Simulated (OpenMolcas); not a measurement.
# Pd⁵⁺ among point charges: CASSCF and CASPT2 levels and susceptibility, part 2 of 2

How does a field of 8 point charges split the states of Pd⁵⁺, and what χT follows?

OpenMolcas 26.06; ANO-RCC-VDZP, DKH2, active space 5 electrons in 5 orbitals (4d), orbitals: per spin and parity. Surroundings: 8 point charges of -1.2 e arranged as a cube (Oh), 1.81 Å from the ion. Earlier steps stand in the parts before.

## (7) CASPT2: IPEA 0.25, imaginary shift 0.1 (closed shells correlated: 4s 4p)

Input file a.inp:

```
>>> COPY JOB001 $Project.JobIph
&CASPT2
Multistate=1 1
Frozen=8 6
IPEA=0.25
Imaginary=0.1
MaxIter=60
WThr=0.0 0.3 0.05
PrWF=0.5
NoMix
>>> COPY JOB002 $Project.JobIph
&CASPT2
Multistate=24 1 2 3 4 5 6 7 8 9 10 11 12 13 14 15 16 17 18 19 20 21 22
23 24
NoMult
Frozen=8 6
IPEA=0.25
Imaginary=0.1
MaxIter=60
WThr=0.0 0.3 0.05
PrWF=0.5
NoMix
>>> COPY JOB003 $Project.JobIph
&CASPT2
Multistate=75 1 2 3 4 5 6 7 8 9 10 11 12 13 14 15 16 17 18 19 20 21 22
23 24 25 26 27 28 29 30 31 32 33 34 35 36 37 38 39 40 41 42 43 44 45 46
47 48 49 50 51 52 53 54 55 56 57 58 59 60 61 62 63 64 65 66 67 68 69 70
71 72 73 74 75
NoMult
Frozen=8 6
IPEA=0.25
Imaginary=0.1
MaxIter=60
WThr=0.0 0.3 0.05
PrWF=0.5
NoMix
```

Output:

```text
Orbital specifications:
      -----------------------

      Symmetry species                           1   2
                                                ag  au
      Frozen orbitals                            8   6
      Inactive orbitals                          1   3
      Active orbitals                            5   0
      Secondary orbitals                         7  13
      Deleted orbitals                           0   0
      Number of basis functions                 21  22
Type of calculation                        SS-CASPT2
      Fock operator                              state-specific
      IPEA shift                                 0.25
      Real shift                                 0.00
      Imaginary shift                            0.10
      The input orbitals will be transformed to quasi-canonical
Reference energy:       -5049.9588569080
      E2 (Non-variational):      -0.2169346451
      Shift correction:          -0.0000759131
      E2 (Variational):          -0.2170105582
      Total energy:           -5050.1758674662
      Residual norm:              0.0000000278
      Reference weight:           0.96205
      Contributions to the CASPT2 correlation energy
      Active & Virtual Only:         -0.0462537372
      One Inactive Excited:          -0.1114422240
      Two Inactive Excited:          -0.0592386839
::    CASPT2 Root  1     Total energy:  -5050.17586747
Orbital specifications:
      -----------------------

      Symmetry species                           1   2
                                                ag  au
      Frozen orbitals                            8   6
      Inactive orbitals                          1   3
      Active orbitals                            5   0
      Secondary orbitals                         7  13
      Deleted orbitals                           0   0
      Number of basis functions                 21  22
Type of calculation                        SS-CASPT2
      Fock operator                              state-specific
      IPEA shift                                 0.25
      Real shift                                 0.00
      Imaginary shift                            0.10
      The input orbitals will be transformed to quasi-canonical
Reference energy:       -5049.8176972810
      E2 (Non-variational):      -0.2254562114
      Shift correction:          -0.0000800701
      E2 (Variational):          -0.2255362815
      Total energy:           -5050.0432335626
      Residual norm:              0.0000006834
      Reference weight:           0.96056
      Contributions to the CASPT2 correlation energy
      Active & Virtual Only:         -0.0481428936
      One Inactive Excited:          -0.1159475537
      Two Inactive Excited:          -0.0613657641
Reference energy:       -5049.8176972810
      E2 (Non-variational):      -0.2254416247
      Shift correction:          -0.0000800406
      E2 (Variational):          -0.2255216653
      Total energy:           -5050.0432189463
      Residual norm:              0.0000006842
      Reference weight:           0.96057
      Contributions to the CASPT2 correlation energy
      Active & Virtual Only:         -0.0481389793
      One Inactive Excited:          -0.1159372479
      Two Inactive Excited:          -0.0613653974
::    CASPT2 Root  1     Total energy:  -5050.04323356
::    CASPT2 Root  2     Total energy:  -5050.04321895
::    CASPT2 Root  3     Total energy:  -5050.04225875
::    CASPT2 Root  4     Total energy:  -5050.03561179
::    CASPT2 Root  5     Total energy:  -5050.03564660
::    CASPT2 Root  6     Total energy:  -5050.03561770
::    CASPT2 Root  7     Total energy:  -5050.03390440
::    CASPT2 Root  8     Total energy:  -5050.03403098
::    CASPT2 Root  9     Total energy:  -5050.03412260
::    CASPT2 Root 10     Total energy:  -5050.00949732
::    CASPT2 Root 11     Total energy:  -5050.00949595
::    CASPT2 Root 12     Total energy:  -5050.00946147
::    CASPT2 Root 13     Total energy:  -5050.00385008
::    CASPT2 Root 14     Total energy:  -5050.00420508
::    CASPT2 Root 15     Total energy:  -5050.00413704
::    CASPT2 Root 16     Total energy:  -5050.00739671
::    CASPT2 Root 17     Total energy:  -5050.00750314
::    CASPT2 Root 18     Total energy:  -5049.94774104
::    CASPT2 Root 19     Total energy:  -5049.94341404
::    CASPT2 Root 20     Total energy:  -5049.94353170
::    CASPT2 Root 21     Total energy:  -5049.94335998
::    CASPT2 Root 22     Total energy:  -5049.93916454
::    CASPT2 Root 23     Total energy:  -5049.93920723
::    CASPT2 Root 24     Total energy:  -5049.93916053
Orbital specifications:
      -----------------------

      Symmetry species                           1   2
                                                ag  au
      Frozen orbitals                            8   6
      Inactive orbitals                          1   3
      Active orbitals                            5   0
      Secondary orbitals                         7  13
      Deleted orbitals                           0   0
      Number of basis functions                 21  22
Type of calculation                        SS-CASPT2
      Fock operator                              state-specific
      IPEA shift                                 0.25
      Real shift                                 0.00
      Imaginary shift                            0.10
      The input orbitals will be transformed to quasi-canonical
Reference energy:       -5049.7566239376
      E2 (Non-variational):      -0.2238974715
      Shift correction:          -0.0000773814
      E2 (Variational):          -0.2239748529
      Total energy:           -5049.9805987905
      Residual norm:              0.0000003577
      Reference weight:           0.96131
      Contributions to the CASPT2 correlation energy
      Active & Virtual Only:         -0.0442724495
      One Inactive Excited:          -0.1225374547
      Two Inactive Excited:          -0.0570875673
Reference energy:       -5049.7566239376
      E2 (Non-variational):      -0.2240593628
      Shift correction:          -0.0000775653
      E2 (Variational):          -0.2241369281
      Total energy:           -5049.9807608657
      Residual norm:              0.0000003594
      Reference weight:           0.96125
      Contributions to the CASPT2 correlation energy
      Active & Virtual Only:         -0.0443222310
      One Inactive Excited:          -0.1226201034
      Two Inactive Excited:          -0.0571170284
::    CASPT2 Root  1     Total energy:  -5049.98059879
::    CASPT2 Root  2     Total energy:  -5049.98076087
::    CASPT2 Root  3     Total energy:  -5049.98072845
::    CASPT2 Root  4     Total energy:  -5049.97562998
::    CASPT2 Root  5     Total energy:  -5049.97427321
::    CASPT2 Root  6     Total energy:  -5049.97428125
::    CASPT2 Root  7     Total energy:  -5049.97425084
::    CASPT2 Root  8     Total energy:  -5049.97184308
::    CASPT2 Root  9     Total energy:  -5049.97172610
::    CASPT2 Root 10     Total energy:  -5049.97177203
::    CASPT2 Root 11     Total energy:  -5049.96936271
::    CASPT2 Root 12     Total energy:  -5049.96933898
::    CASPT2 Root 13     Total energy:  -5049.96806787
::    CASPT2 Root 14     Total energy:  -5049.96059326
::    CASPT2 Root 15     Total energy:  -5049.96069320
::    CASPT2 Root 16     Total energy:  -5049.96062261
::    CASPT2 Root 17     Total energy:  -5049.95507586
::    CASPT2 Root 18     Total energy:  -5049.95512999
::    CASPT2 Root 19     Total energy:  -5049.94623825
::    CASPT2 Root 20     Total energy:  -5049.94624332
::    CASPT2 Root 21     Total energy:  -5049.94604476
::    CASPT2 Root 22     Total energy:  -5049.93957794
::    CASPT2 Root 23     Total energy:  -5049.93957424
::    CASPT2 Root 24     Total energy:  -5049.93915487
::    CASPT2 Root 25     Total energy:  -5049.93829564
::    CASPT2 Root 26     Total energy:  -5049.92903238
::    CASPT2 Root 27     Total energy:  -5049.92896949
::    CASPT2 Root 28     Total energy:  -5049.92907265
::    CASPT2 Root 29     Total energy:  -5049.92861672
::    CASPT2 Root 30     Total energy:  -5049.92848581
```

Time for this run: 6.4 s (1 thread of Arm Neoverse V1, shared host).

SS-CASPT2: lowest energy less the reference's lowest, -0.2170 hartree; reference weights 0.953 to 0.962.

Spin-free states, with their symmetry labels:

```tsv
state	degeneracy	E (cm-1)	free-ion L (%)
6A1	1	0	S (100)
4T1	3	29182	G (80)
4T2	3	30780	G (98)
4E	2	31119	G (100)
4A1	1	31157	G (100)
4T2	3	36517	D (95)
4E	2	36963	D (100)
4T1	3	37706	P (80)
2T2	3	42835	I (72)
2A2	1	43947	I (85)
2T1	3	44246	I (88)
2T2	3	44792	I (90)
2E	2	45325	I (97)
2A1	1	45607	I (100)
2T2	3	47238	D (53)
2E	2	48452	D (81)
4A2	1	50068	F (100)
2T1	3	50412	F (76)
4T1	3	51013	F (99)
2T2	3	51891	F (33)
4T2	3	51947	F (94)
2A2	1	52141	F (85)
2T1	3	54176	H (77)
2E	2	54280	G (58)
```

With spin-orbit coupling:

| E (cm-1) | Degeneracy | Label | 2S+1 | g |
| --- | --- | --- | --- | --- |
| 0 | 4 | Γ8 | 6 |  |
| 0 | 2 | Γ7 | 6 | 3.33 3.33 3.33 |
| 28410 | 4 | Γ8 | 4 |  |
| 28920 | 2 | Γ7 | 4 | 2.43 2.43 2.43 |
| 29010 | 2 | Γ6 | 4 | 2.29 2.29 2.29 |
| 29050 | 4 | Γ8 | 4 |  |
| 30540 | 2 | Γ6 | 4 | 1.91 1.91 1.91 |
| 30570 | 2 | Γ7 | 4 | 1.08 1.08 1.08 |
| 30580 | 4 | Γ8 | 4 |  |
| 30720 | 4 | Γ8 | 4 |  |
| 31100 | 4 | Γ8 | 4 |  |
| 31150 | 2 | Γ7 | 4 | 0.80 0.80 0.80 |
| 31200 | 2 | Γ6 | 4 | 3.06 3.06 3.06 |
| 31380 | 4 | Γ8 | 4 |  |
| 34260 | 2 | Γ7 | 4 | 1.63 1.63 1.63 |
| 34550 | 4 | Γ8 | 4 |  |
| 34940 | 4 | Γ8 | 4 |  |
| 35730 | 2 | Γ7 | 4 | 3.51 3.51 3.51 |
| 36170 | 2 | Γ6 | 4 | 1.03 1.03 1.03 |
| 36730 | 4 | Γ8 | 4 |  |
| 37230 | 2 | Γ6 | 4 | 3.18 3.18 3.18 |
| 38970 | 2 | Γ6 | 4 | 1.51 1.51 1.51 |
| 39500 | 4 | Γ8 | 4 |  |
| 39630 | 2 | Γ7 | 4 | 2.43 2.43 2.43 |

Powder χT (cm³ K/mol): 4.35 at 2 K, 4.36 at 5 K, 4.36 at 10 K, 4.36 at 20 K, 4.36 at 50 K, 4.36 at 100 K, 4.36 at 150 K, 4.36 at 200 K, 4.36 at 250 K, 4.36 at 300 K.

A ligand-field fit to the states below 45000 cm-1 gives 10Dq = -3293 cm-1, B = 890 cm-1 and C = 4412 cm-1 (C/B = 4.96), with a deviation of 275 cm-1.

## (8) The methods side by side

A. CASSCF
B. SS-CASPT2, IPEA 0.25, imaginary shift 0.1 (closed shells correlated: 4s 4p)

```tsv
method	ground state	first gap with spin-orbit (cm-1)	χT at 300 K
A	6A1	0.2	4.36
B	6A1	0.3	4.36
```

## (9) Summary of results

The summary covers parts 1 to 2.

```
                 quantity                                                                        value
                   method  SS-CASPT2, IPEA 0.25, imaginary shift 0.1 (closed shells correlated: 4s 4p)
   spin-free ground state                                              6A1, 1-fold in its orbital part
             lowest level                                                                    4-fold Γ8
               next level                                                                     0.3 cm⁻¹
              χT at 300 K                                                               4.36 cm³ K/mol
effective moment at 300 K                                                                      5.90 μB
```

Cost by method:

```tsv
method	time of its own steps	time with the reference
A. CASSCF	23 s	23 s
B. SS-CASPT2, IPEA 0.25, imaginary shift 0.1, +4s 4p	6.4 s	30 s
```

Times are of one thread on a shared host.

The spin-free ground state (6A1) comes to 100 % from free-ion S terms and keeps the highest spin of the shell. χT at 300 K is 4.36, against 4.39 cm³ K/mol for the spin alone, as a half-filled shell (L = 0) has no orbital moment. An active space of the d shell alone favours high spin; real ions in strong fields can be low spin. A ligand-field fit to the states below 45000 cm-1 gives 10Dq = -3293 cm-1, B = 890 cm-1 and C = 4412 cm-1 (C/B = 4.96), with a deviation of 275 cm-1. CASPT2 does not keep the components of a term degenerate, and the means are used. The field of point charges can differ much from that of real complexes. With metal d orbitals alone active, the gaps between spin states are rough; where two lie within a few thousand cm-1, their order is open. This is an electrostatic model: the charges have no orbitals.
